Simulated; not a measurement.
# Yb2Al6Cu: from a guess to a relaxed structure, part 3 of 3

Aim: relax a trial structure of Yb2Al6Cu and see where it ends.

DFT PBE, scalar-relativistic, plane waves, PAW. The steps go on from the part before.

### Step 4. Full relaxation

The end of the coarse run is made exact in the group found at a tolerance of 0.06 Å and reduced to its primitive cell.

The input, input.yaml:

```yaml
crystal:
  lattice:
    - [0.0, 4.3794251569, 4.3794251569]
    - [4.3794251569, 0.0, 4.3794251569]
    - [4.3794251569, 4.3794251569, 0.0]
  atoms:
    - { symbol: Yb, position: [0.25, 0.25, 0.25] }
    - { symbol: Yb, position: [0.75, 0.75, 0.75] }
    - { symbol: Al, position: [0.777499606, 0.222500394, 0.777499606] }
    - { symbol: Al, position: [0.777499606, 0.222500394, 0.222500394] }
    - { symbol: Al, position: [0.777499606, 0.777499606, 0.222500394] }
    - { symbol: Al, position: [0.222500394, 0.777499606, 0.222500394] }
    - { symbol: Al, position: [0.222500394, 0.222500394, 0.777499606] }
    - { symbol: Al, position: [0.222500394, 0.777499606, 0.777499606] }
    - { symbol: Cu, position: [0.5, 0.5, 0.5] }
basis:
  ecutwfc: 420
kpoints:
  mp_grid: { grid: [8, 8, 8] }
hamiltonian:
  xc: pbe
scf:
  occupations: { method: gaussian, width: 0.1 }
output:
  forces: true
  stress: true
  eigenvalues: true
relax:
  adjacent_minimum: "off"
  f_tol: 0.01
  max_steps: 80
  cell: { stress_tol: 0.05 }
```

The run is started by

```
dft run input.yaml --threads 1 --pin off --max-ram 2048MiB --backend cpu --events-out ev --progress --plain --runs-dir out
```

The program printed:

```text
Warning: RAYON_NUM_THREADS=1 ignored (pool sized by the plan → 1); use --threads N
Engine: dft, aarch64-unknown-linux-gnu
Pseudopotentials: kind: paw
Pseudopotential: Yb, paw, valence charge 24, recommended cutoff 420 eV (normal), Yb.paw
Pseudopotential: Al, paw, valence charge 3, recommended cutoff 420 eV (normal), Al.paw
Pseudopotential: Cu, paw, valence charge 19, recommended cutoff 420 eV (normal), Cu.paw
Functional definition: PBE
  parameter kappa = 0.804
  parameter beta = 0.06672455060314922
  exchange = pbe_x(kappa = kappa, mu = beta*pi^2/3)
  correlation = pbe_c(beta = beta)
Crystal: 9 atoms, lattice volume = 167.989 Å³
Basis set: ecut = 420 eV, 3287 PW (Γ), exchange–correlation on 90×90×90 points (8 copies of the dense FFT grid, shifted against one another)
Bands: 52, of which v1, the nominal top of the filled ones, is band 43 counted from 1 (42 counted from 0)
Symmetry: 48 space group operations
Space group: Fm-3m (ITA 225), of the structure as read, at distance tolerance 5.5e-5 Å
k-points: 29 of 512
Non-local potential: Yb, projectors of the file, l = 0: 3, l = 1: 2, l = 2: 2, l = 3: 3
Non-local potential: Al, projectors of the file, l = 0: 2, l = 1: 2, l = 2: 1
Non-local potential: Cu, projectors of the file, l = 0: 3, l = 1: 2, l = 2: 3, l = 3: 1
PAW form: soft (Blöchl's): semilocal exchange-correlation on the pseudo side does not see the compensation charge
PAW one-centre angular grid: Yb, 590 points (default); XC on 64 Gauss nodes
PAW one-centre angular grid: Al, 110 points (default); XC on 64 Gauss nodes
PAW one-centre angular grid: Cu, 590 points (default); XC on 64 Gauss nodes
Initial density: superposition of atomic densities (neutral atoms: chi_scale 0, normalization atom), corrected by the library's trained network
Initial wavefunctions: pseudopotential atomic-orbital guess
Functional: x = pbe(κ = 0.804, μ = 0.2195149727645171), c = pbe(β = 0.06672455060314922)
SCF iter   1: F=—  HF=-37443.133546 eV  |F-HF|=—  |Δ(HF+E_count)|=         —  Δρ=1.19e-2  dr2=2.44e-1  ethr=1.77e-3  ⟨swp⟩=8.6  Hψ=7116  notcnv=0  defer=2
preconditioner: auto → Kerker (q_TF=auto, 2.435 Å⁻¹)  [metal: Δε(μ)=0.024 eV  Ē_g=8.221 eV  σ=0.100 eV  W_gap=0.13  n_scr=50 (ndim 8)  ℏωp=24.5 eV  f_vac=0.000  D(μ)=4.21/eV (n_scr^D=26)]
SCF iter   2: F=—  HF=-37443.115817 eV  |F-HF|=—  |Δ(HF+E_count)|=   1.77e-2  Δρ=4.15e-3  dr2=3.85e-2  ethr=2.87e-4  ⟨swp⟩=1.9  Hψ=1813  notcnv=0  defer=3
SCF iter   3: F=—  HF=-37443.111510 eV  |F-HF|=—  |Δ(HF+E_count)|=   4.31e-3  Δρ=1.76e-3  dr2=8.39e-3  ethr=4.53e-5  ⟨swp⟩=2.3  Hψ=2305  notcnv=0  defer=3
SCF iter   4: F=—  HF=-37443.110448 eV  |F-HF|=—  |Δ(HF+E_count)|=   1.06e-3  Δρ=4.43e-4  dr2=4.15e-4  ethr=9.87e-6  ⟨swp⟩=2.4  Hψ=2267  notcnv=0  defer=3
SCF iter   5: F=—  HF=-37443.110540 eV  |F-HF|=—  |Δ(HF+E_count)|=   9.17e-5  Δρ=2.56e-4  dr2=1.00e-4  ethr=4.89e-7  ⟨swp⟩=2.0  Hψ=2505  notcnv=0  defer=3
SCF iter   6: F=—  HF=-37443.110509 eV  |F-HF|=—  |Δ(HF+E_count)|=   3.08e-5  Δρ=8.63e-5  dr2=1.18e-5  ethr=1.18e-7  ⟨swp⟩=2.0  Hψ=2644  notcnv=0  defer=3
SCF iter   7: F=—  HF=-37443.110559 eV  |F-HF|=—  |Δ(HF+E_count)|=   5.00e-5  Δρ=1.66e-5  dr2=5.70e-7  ethr=1.39e-8  ⟨swp⟩=2.0  Hψ=2647  notcnv=0  defer=3
SCF iter   8: F=—  HF=-37443.110559 eV  |F-HF|=—  |Δ(HF+E_count)|=   3.96e-7  Δρ=1.90e-5  dr2=5.79e-7  ethr=1.18e-10  ⟨swp⟩=13.6  Hψ=9601  notcnv=0
SCF iter   9: F=-37443.110559 eV  HF=-37443.110559 eV  |F-HF|=5.76e-9  |Δ(HF+E_count)|=   6.95e-8  Δρ=1.43e-6  dr2=3.69e-9  ethr=1.18e-10  ⟨swp⟩=4.3  Hψ=6965  notcnv=0
SCF 1 converged in 9 iterations: F = -37443.110559 eV  dr2 = 3.69e-9
relax step   1: F+E_penalty+E_count = -37443.11055880 eV  Δ(F+E_penalty+E_count) = +0.000e0 eV  max|allowed force component| = 5.720e-2 eV/Å  Δτ_max = 0.0000 Å  P = +0.202 GPa  Ω = 167.989 Å³  (9 SCF iters, dr2 threshold 1.00e-7 eV, accepted)
Crystal: 9 atoms, lattice volume = 168.350 Å³
Initial density: handed on by an earlier stage of this run
Initial wavefunctions: those handed on with the density
iter 1 solved again at ethr=7.02e-7 eV; its pass at ethr=3.10e-3 eV (dr2=5.97e-4 eV) is discarded
SCF iter   1: F=—  HF=-37443.111630 eV  |F-HF|=—  |Δ(HF+E_count)|=         —  Δρ=6.72e-4  dr2=6.80e-4  ethr=7.02e-7  ⟨swp⟩=2.0  Hψ=6459  notcnv=0
preconditioner: auto → Kerker (q_TF=auto, 2.435 Å⁻¹)  [metal: Δε(μ)=0.024 eV  Ē_g=8.149 eV  σ=0.100 eV  W_gap=0.14  n_scr=50 (ndim 8)  ℏωp=24.5 eV  f_vac=0.000  D(μ)=4.72/eV (n_scr^D=26)]
SCF iter   2: F=—  HF=-37443.111525 eV  |F-HF|=—  |Δ(HF+E_count)|=   1.06e-4  Δρ=2.14e-4  dr2=1.53e-4  ethr=7.02e-7  ⟨swp⟩=2.0  Hψ=1770  notcnv=0
SCF iter   3: F=—  HF=-37443.111535 eV  |F-HF|=—  |Δ(HF+E_count)|=   1.00e-5  Δρ=1.13e-4  dr2=4.23e-5  ethr=1.79e-7  ⟨swp⟩=2.0  Hψ=2124  notcnv=0
SCF iter   4: F=—  HF=-37443.111526 eV  |F-HF|=—  |Δ(HF+E_count)|=   8.89e-6  Δρ=5.19e-5  dr2=7.13e-6  ethr=4.98e-8  ⟨swp⟩=2.0  Hψ=2274  notcnv=0
SCF iter   5: F=—  HF=-37443.111525 eV  |F-HF|=—  |Δ(HF+E_count)|=   1.06e-6  Δρ=1.23e-5  dr2=5.74e-7  ethr=8.39e-9  ⟨swp⟩=2.1  Hψ=2474  notcnv=0
SCF iter   6: F=-37443.111524 eV  HF=-37443.111525 eV  |F-HF|=1.27e-7  |Δ(HF+E_count)|=   1.35e-7  Δρ=4.60e-6  dr2=4.10e-8  ethr=2.41e-10  ⟨swp⟩=8.6  Hψ=8268  notcnv=0
SCF 2 converged in 6 iterations: F = -37443.111524 eV  dr2 = 4.10e-8
relax step   2: F+E_penalty+E_count = -37443.11152449 eV  Δ(F+E_penalty+E_count) = -9.657e-4 eV  max|allowed force component| = 1.750e-2 eV/Å  Δτ_max = 0.0035 Å  P = +0.076 GPa  Ω = 168.350 Å³  energy of the carried Pulay correction = -1.302e-4 eV  (6 SCF iters, dr2 threshold 2.05e-7 eV, accepted)
Crystal: 9 atoms, lattice volume = 168.570 Å³
iter 1 solved again at ethr=2.30e-7 eV; its pass at ethr=3.10e-3 eV (dr2=1.96e-4 eV) is discarded
SCF iter   1: F=—  HF=-37443.111579 eV  |F-HF|=—  |Δ(HF+E_count)|=         —  Δρ=4.08e-4  dr2=2.21e-4  ethr=2.30e-7  ⟨swp⟩=2.0  Hψ=6515  notcnv=0
preconditioner: auto → Kerker (q_TF=auto, 2.434 Å⁻¹)  [metal: Δε(μ)=0.026 eV  Ē_g=8.144 eV  σ=0.100 eV  W_gap=0.14  n_scr=50 (ndim 8)  ℏωp=24.4 eV  f_vac=0.000  D(μ)=4.73/eV (n_scr^D=26)]
SCF iter   2: F=—  HF=-37443.111554 eV  |F-HF|=—  |Δ(HF+E_count)|=   2.48e-5  Δρ=1.25e-4  dr2=3.31e-5  ethr=2.30e-7  ⟨swp⟩=2.0  Hψ=1749  notcnv=0
SCF iter   3: F=—  HF=-37443.111512 eV  |F-HF|=—  |Δ(HF+E_count)|=   4.24e-5  Δρ=5.78e-5  dr2=9.29e-6  ethr=3.89e-8  ⟨swp⟩=2.1  Hψ=2159  notcnv=0
SCF iter   4: F=—  HF=-37443.111580 eV  |F-HF|=—  |Δ(HF+E_count)|=   6.80e-5  Δρ=2.26e-5  dr2=1.44e-6  ethr=1.09e-8  ⟨swp⟩=2.1  Hψ=2135  notcnv=0
SCF iter   5: F=—  HF=-37443.111579 eV  |F-HF|=—  |Δ(HF+E_count)|=   1.73e-7  Δρ=6.80e-6  dr2=1.68e-7  ethr=1.69e-9  ⟨swp⟩=2.0  Hψ=2474  notcnv=0
SCF iter   6: F=—  HF=-37443.111579 eV  |F-HF|=—  |Δ(HF+E_count)|=   4.20e-8  Δρ=2.78e-6  dr2=1.63e-8  ethr=2.25e-11  ⟨swp⟩=4.7  Hψ=8132  notcnv=0
SCF iter   7: F=-37443.111579 eV  HF=-37443.111579 eV  |F-HF|=7.35e-10  |Δ(HF+E_count)|=   1.06e-9  Δρ=9.85e-7  dr2=1.43e-9  ethr=1.92e-11  ⟨swp⟩=5.0  Hψ=5627  notcnv=0
SCF 3 converged in 7 iterations: F = -37443.111579 eV  dr2 = 1.43e-9
relax step   3: F+E_penalty+E_count = -37443.11157935 eV  Δ(F+E_penalty+E_count) = -5.486e-5 eV  max|allowed force component| = 7.355e-4 eV/Å  Δτ_max = 0.0015 Å  P = -0.003 GPa  Ω = 168.570 Å³  energy of the carried Pulay correction = -2.097e-4 eV  (7 SCF iters, dr2 threshold 1.91e-8 eV, accepted)
Initial wavefunctions: pseudopotential atomic-orbital guess (no wavefunctions were taken with the density)
iter 1 solved again at ethr=3.90e-8 eV; its pass at ethr=3.10e-3 eV (dr2=3.31e-5 eV) is discarded
SCF iter   1: F=—  HF=-37443.111781 eV  |F-HF|=—  |Δ(HF+E_count)|=         —  Δρ=4.94e-6  dr2=1.70e-8  ethr=3.90e-8  ⟨swp⟩=4.0  Hψ=12691  notcnv=0
preconditioner: auto → Kerker (q_TF=auto, 2.434 Å⁻¹)  [metal: Δε(μ)=0.026 eV  Ē_g=8.142 eV  σ=0.100 eV  W_gap=0.14  n_scr=50 (ndim 8)  ℏωp=24.4 eV  f_vac=0.000  D(μ)=4.74/eV (n_scr^D=26)]
SCF iter   2: F=—  HF=-37443.111830 eV  |F-HF|=—  |Δ(HF+E_count)|=   4.87e-5  Δρ=2.52e-6  dr2=4.59e-9  ethr=2.00e-11  ⟨swp⟩=3.1  Hψ=3801  notcnv=0
SCF iter   3: F=—  HF=-37443.111830 eV  |F-HF|=—  |Δ(HF+E_count)|=   2.22e-9  Δρ=1.38e-6  dr2=2.76e-9  ethr=5.40e-12  ⟨swp⟩=2.0  Hψ=2400  notcnv=0
SCF iter   4: F=—  HF=-37443.111830 eV  |F-HF|=—  |Δ(HF+E_count)|=  1.09e-10  Δρ=5.23e-7  dr2=4.67e-10  ethr=3.24e-12  ⟨swp⟩=2.1  Hψ=2648  notcnv=0
SCF iter   5: F=—  HF=-37443.111830 eV  |F-HF|=—  |Δ(HF+E_count)|=  7.28e-11  Δρ=4.25e-7  dr2=1.78e-10  ethr=1.00e-12  ⟨swp⟩=2.2  Hψ=1977  notcnv=0
SCF iter   6: F=-37443.111830 eV  HF=-37443.111830 eV  |F-HF|=3.64e-11  |Δ(HF+E_count)|=  3.64e-11  Δρ=1.44e-7  dr2=2.82e-11  ethr=1.00e-12  ⟨swp⟩=7.7  Hψ=7236  notcnv=0
SCF 4 converged in 6 iterations: F = -37443.111830 eV  dr2 = 2.82e-11
relax step   4: F+E_penalty+E_count = -37443.11182970 eV  Δ(F+E_penalty+E_count) = -2.504e-4 eV  max|allowed force component| = 7.032e-4 eV/Å  Δτ_max = 0.0000 Å  P = -0.002 GPa  Ω = 168.570 Å³  stress off target by 1.79e-3 GPa  SCF on the basis re-selected at this cell (its energy is not comparable with the rows above)  (6 SCF iters)
basis re-selected at this cell: Δ(F+E_penalty+E_count) = -2.504e-4 eV, ΔP = +0.002 GPa vs the last step (what re-selecting the basis moved, of the pressure what is left beyond the Pulay correction that the steps carried, after the strain that the cell walked since its last selection, with what the two solves' SCF thresholds leave and, on support functions, any second-order correction that the steps lacked; it is no measure of the basis error at this ecutwfc). This SCF's stress stands 1.79e-3 GPa from its target on what of the cell is left free (relax.cell.stress_tol is 5.00e-2 GPa) and its largest allowed force component is 7.03e-4 eV/Å (relax.f_tol is 1.00e-2 eV/Å): within both
SCF converged after 6 iterations
Free energy (F): -37443.111830 eV
Harris-Foulkes:  -37443.111830 eV  (|F-HF|=3.64e-11)
Internal energy: -37443.088140 eV  (E = F + TS)
E sigma→0 (E₀):  -37443.099985 eV
Entropy (-TS):   -0.023689 eV (-2.632 meV/atom)
Fermi energy:    10.213971 eV
--- Per-component energies (eV) ---
  E_band       = -417.054665
  E_kinetic    = 1157.559612
  E_local      = -19775.991986  (includes V_loc(G=0)·N_el)
  E_nonlocal   = 1523.390025
  E_hartree    = 8797.220650
  E_xc         = -660.771363
  E_vxc        = -704.233753  (∫ρ·V_xc dr)
  E_paw        = -19158.089046  (= ΣΔE_a)
  E_vpaw       = -212.220939  (= ΣTr[D̂ρ^β])
  E_aug_tail   = 0.000276  (compensation charges beyond the density's cutoff)
  E_ewald      = -9326.406309
  E_smearing   = -0.023689  (= −TS)
  E_closure    = 0.000000  (closes the sum)
  Σ components = -37443.111830   (vs F -37443.111830, Δ=0.00e0)
--- Forces (eV/Å), atoms counted from 1 ---
  atom   1  Yb    -0.00000000    -0.00000000    -0.00000000
  atom   2  Yb     0.00000000     0.00000000     0.00000000
  atom   3  Al     0.00000000     0.00070320     0.00000000
  atom   4  Al    -0.00070320    -0.00000000    -0.00000000
  atom   5  Al     0.00000000     0.00000000     0.00070320
  atom   6  Al    -0.00000000    -0.00070320    -0.00000000
  atom   7  Al    -0.00000000    -0.00000000    -0.00070320
  atom   8  Al     0.00070320     0.00000000     0.00000000
  atom   9  Cu     0.00000000    -0.00000000    -0.00000000
  max |Σ_I F_I| component: 1.80e-17 eV/Å
--- Stress (GPa, compression-positive) ---
       -0.001788       0.000000       0.000000
        0.000000      -0.001788       0.000000
        0.000000      -0.000000      -0.001788
  P = ⅓ Tr σ = -0.0018 GPa (-0.018 kbar)
--- Band table (eV; the first three rows and the last of 29) ---
  k-point 0: bands = ["-103.6578", "-61.0116", "-61.0116", "-61.0116", "-41.0661", "-41.0646", "-13.4238", "-13.4238", "-13.4238", "-13.3918", "-13.3918", "-13.3918", "0.6572", "5.0432", "5.2203", "5.2203", "5.2203", "5.5602", "5.5602", "6.0040", "6.0040", "6.0040", "8.2895", "8.2895", "8.2895", "8.3230", "8.3230", "8.3230", "8.3323", "8.3323", "9.7353", "9.7353", "9.7353", "9.7913", "9.7922", "9.7922", "9.7922", "9.8128", "9.8128", "9.8128", "9.8161", "9.9048", "9.9048", "9.9048", "10.5931", "11.0351", "12.9802", "12.9802", "12.9802", "14.6282", "14.6282", "14.6282"]
  k-point 1: bands = ["-103.6578", "-61.0116", "-61.0116", "-61.0116", "-41.0660", "-41.0647", "-13.4229", "-13.4227", "-13.4227", "-13.3935", "-13.3931", "-13.3931", "0.7515", "4.3470", "5.1823", "5.1823", "5.6348", "5.6348", "5.8059", "6.0211", "6.0211", "6.0757", "7.6572", "7.6572", "7.8869", "8.2688", "8.3766", "8.3766", "9.0427", "9.0427", "9.7342", "9.7342", "9.7378", "9.7904", "9.7922", "9.7929", "9.7929", "9.8120", "9.8120", "9.8156", "9.8207", "9.8742", "9.9382", "9.9382", "11.0615", "11.4297", "12.5747", "12.5747", "13.1719", "14.4999", "14.4999", "14.6987"]
  k-point 2: bands = ["-103.6578", "-61.0116", "-61.0116", "-61.0116", "-41.0659", "-41.0648", "-13.4204", "-13.4194", "-13.4194", "-13.3979", "-13.3968", "-13.3968", "1.0251", "3.5988", "5.1215", "5.1215", "5.7990", "5.7990", "5.8491", "6.0666", "6.0666", "6.4986", "7.1185", "7.1185", "7.2497", "8.4527", "8.5406", "8.5406", "9.6028", "9.6028", "9.7291", "9.7291", "9.7448", "9.7853", "9.7897", "9.7919", "9.7919", "9.8142", "9.8142", "9.8193", "9.8317", "9.8590", "10.1723", "10.1723", "11.8423", "11.8792", "11.8792", "12.2455", "13.6855", "14.5373", "14.5373", "14.6138"]
  k-point 28: bands = ["-103.6578", "-61.0116", "-61.0116", "-61.0116", "-41.0653", "-41.0653", "-13.4335", "-13.4329", "-13.4090", "-13.4090", "-13.3862", "-13.3861", "2.1177", "3.1302", "3.8758", "3.8758", "5.3771", "5.7871", "6.0774", "6.0774", "6.1245", "6.5273", "6.7047", "8.0933", "8.0933", "9.0274", "9.0274", "9.5650", "9.6957", "9.6997", "9.7263", "9.7263", "9.7781", "9.7783", "9.7843", "9.7967", "9.7967", "9.8091", "9.8168", "9.8276", "9.8276", "10.1312", "10.8742", "11.3558", "11.3558", "11.4811", "11.7217", "12.7447", "12.7689", "12.7689", "13.4772", "14.0866"]
--- Relaxed structure (3 steps of the walk, 3 accepted, 1 SCFs on fresh bases) ---
  F+E_penalty+E_count = -37443.11182970 eV   max|allowed force component| = 7.032e-4 eV/Å   (the final SCF, on the basis selected at the relaxed cell)
  cell:  # Å, volume = 168.5703 Å³
    - [2.3804941216184086e-34, 4.384469571171195, 4.384469571171195]
    - [4.384469571171195, 2.7765796819880267e-34, 4.384469571171195]
    - [4.384469571171195, 4.384469571171195, 2.768618163186627e-34]
  atoms:
    - { symbol: Yb, position: [0.25, 0.25, 0.25] }
    - { symbol: Yb, position: [0.75, 0.75, 0.75] }
    - { symbol: Al, position: [0.7780745871573621, 0.2219254128426379, 0.778074587157362] }
    - { symbol: Al, position: [0.7780745871573622, 0.22192541284263778, 0.22192541284263778] }
    - { symbol: Al, position: [0.7780745871573621, 0.7780745871573621, 0.2219254128426379] }
    - { symbol: Al, position: [0.22192541284263778, 0.7780745871573622, 0.22192541284263778] }
    - { symbol: Al, position: [0.2219254128426378, 0.2219254128426378, 0.7780745871573622] }
    - { symbol: Al, position: [0.2219254128426379, 0.7780745871573621, 0.778074587157362] }
    - { symbol: Cu, position: [0.5, 0.5, 0.5] }
```

Run time: 74 s. Hardware: 1 thread of Arm Neoverse V1, shared host; peak memory 0.56 GiB.

Relaxation path:

```
step  E - E(step 1) (eV/cell)  largest force component (eV/Å)  pressure (GPa)  volume (Å³)
   1                   0.0000                          0.0572            0.20       167.99
   2                  -0.0010                          0.0175            0.08       168.35
   3                  -0.0010                          0.0007            0.00       168.57
   4                  -0.0013                          0.0007            0.00       168.57
```

Step 1 is the start. Step 4 repeats the geometry before it on a plane-wave basis chosen anew for that cell, so its energy need not be comparable with the rows above.

Lengths and angles in the start's conventional setting:

|  | before | after | change |
| --- | --- | --- | --- |
| a (Å) | 8.759 | 8.769 | +0.1 % |
| b (Å) | 8.759 | 8.769 | +0.1 % |
| c (Å) | 8.759 | 8.769 | +0.1 % |
| volume (Å³/atom) | 18.67 | 18.73 | +0.3 % |
| shortest distance (Å) | 2.431 | 2.438 | +0.3 % |
| space group (0.01 Å) | Fm-3m | Fm-3m | same |

The run keeps the 48 symmetry operations of the start, so it could not have lowered the symmetry.

### Step 5. Outcome

What follows sums up all 3 parts. Changes of volume or cell count from the first structure of part 1.

```
                              quantity                                                                      value
symmetry at the end (tolerance 0.05 Å)                                                space group Fm-3m (No. 225)
                     conventional cell  a = 8.769 Å, b = 8.769 Å, c = 8.769 Å, α = 90.00°, β = 90.00°, γ = 90.00°
                                volume                                                              18.73 Å³/atom
              energy over the elements                                                              -0.32 eV/atom
                       gap on the mesh                                                               none (metal)
```

In words: The space group Fm-3m (No. 225) is kept, and the volume per atom grows by 7.1 % from the first guess. It lies below the elements, which doesn't yet make it stable: competing phases were not computed in this session. No finished test with a distortion of lower symmetry is shown, so the end may be a saddle point. The runs treat Yb without spin-orbit coupling. Where the f shell of Ce or Yb is open, it has no Hubbard U here, which places its levels poorly.
